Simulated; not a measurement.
**One input on several machines: PBE relaxation, a 4×4×4 supercell of CaPb (P4/mmm), with one vacancy**

All times were clocked for whole runs of the program, start-up included, one run at a time with no other job on the machine: a node with four NVIDIA GB300 Max-Q cards and 144 Grace (Neoverse V2) cores; a node with four NVIDIA GB200 cards and 144 Grace (Neoverse V2) cores; a node with eight NVIDIA H100 80GB cards and 96 AMD EPYC 7R13 cores. Times and memory are rounded to two significant figures, and ratios are formed from the unrounded values. A row is a single run, so small differences between rows aren't established. System services beside the runs took up to 6 cores (rounded up). Runs with a thread on every core shared the cores with them. Precision is the program's default, which can work at lower precision in parts of a run. Card memory is the largest of readings taken every 0.4 s, so short peaks can be missed, and it isn't given for runs under about 3 s. It shows what a run took, which needn't be the least that it can run in: the program holds more work at once where threads and free memory allow.

Commands are shown without the flags for output files and display.

| Property | Result |
| --- | --- |
| atoms | 127 |
| valence electrons | 1526 |
| cell volume | 3767 Å³ |
| cutoff (chosen by the program) | 420 eV |
| k mesh | 2×2×1 |
| k points solved | 3 |
| symmetry operations used (translations within a supercell counted) | 16 |
| plane waves at Γ | 73641 |
| dense FFT grid | 96×96×125 |
| bands at the start | 863 |
| spin | none |
| first density | atoms corrected by the program's trained network |

The input file:

```yaml
crystal:
  lattice:
    - [14.266544, 0.000000, 0.000000]
    - [0.000000, 14.266544, 0.000000]
    - [0.000000, 0.000000, 18.510048]
  atoms:
    - { symbol: Pb, position: [0.125000, 0.125000, 0.125000] }
    - { symbol: Ca, position: [0.000000, 0.000000, 0.250000] }
    - { symbol: Pb, position: [0.125000, 0.125000, 0.375000] }
    # ... 123 more atoms, left out here ...
    - { symbol: Pb, position: [0.875000, 0.875000, 0.875000] }
kpoints:
  mp_grid: { grid: [2, 2, 1] }
hamiltonian:
  xc: pbe
scf:
  occupations: { method: gaussian, width: 0.1 }
  n_extra_bands: 100
relax:
  f_tol: 0.03
  max_steps: 90
  escape_saddle: false
```

```csv
machine share,command,wall time,SCF clock,outside it,CPU time,SCF iterations,steps logged,threads,the cards share,host memory (GiB),fullest card (GiB)
1 × GB200,dft run input.yaml --backend cuda --devices 1,8.2 s,6.9 s,1.3 s,55 s,34,4,72,,2.8,42
1 × H100,dft run input.yaml --backend cuda --devices 1,13 s,11 s,2.0 s,59 s,34,4,48,,2.2,41
"144 threads, Grace of the GB200 node",dft run input.yaml --backend cpu,74 s,73 s,1.2 s,2.4 h,34,4,144,,40,
"144 threads, Grace of the GB300 node",dft run input.yaml --backend cpu,75 s,73 s,1.2 s,2.4 h,34,4,144,,40,
3 × H100 (the program's choice),dft run input.yaml --backend cuda --devices 8,9.4 s,6.1 s,3.4 s,54 s,34,4,3×32,k points,4.5,15
```

The SCF clock is the program's own. It runs from the start of the first SCF loop to the final result and holds forces, stress, later SCFs and response steps. Outside it lie start-up, exit and the set-up ahead of the first loop, which depends on the cell and the method.

SCF iterations are those that the program logged, summed over all steps and exchange cycles of a run; an SCF made in search of a lower state can go uncounted. Steps are those that the program logged. In a relaxation the first is the start geometry and rejected trial steps count. The number of steps, and so the time, hangs on how far the start lies from the minimum, so it is no typical price of a relaxation.

Threads written as a×b are a pools of b host workers, as the log lists them; the log's own count of threads can differ.

The machines don't compute alike at the default precision: the logs show emulated matrix products on GB200 and GB300, and some doubles held as pairs of floats on GB300.

The runs on cards also kept host threads busy (see the CPU time), so differences between cards can come from their hosts too.

Among these rows the slowest by wall time (144 threads, Grace of the GB300 node, with 144 threads, Grace of the GB200 node within 5 %) takes 9.1 times as long as the fastest (1 × GB200). Up to 36 % of a wall time lies outside the SCF clock (3 × H100 (the program's choice)), so the wall times show the speed at the clocked work only in part. On the SCF clock alone the slowest (144 threads, Grace of the GB300 node, with 144 threads, Grace of the GB200 node within 5 %) takes 12 times as long as the fastest (3 × H100 (the program's choice)).

Problem. How long does the same input take on 1 × GB300 (dft run input.yaml --backend cuda --devices 1)?

Solution. 15 s, in 34 SCF iterations, 1.2 times the time on 1 × H100; peak host memory 3.0 GiB, 42 GiB on the fullest card. Of the wall time 14 s is on the SCF clock and 1.2 s outside. On the SCF clock alone it is 1.3 times that on 1 × H100 (14 s against 11 s). The gap on the SCF clock between 1 × GB300 and 1 × GB200 (14 s against 6.9 s) wasn't traced.
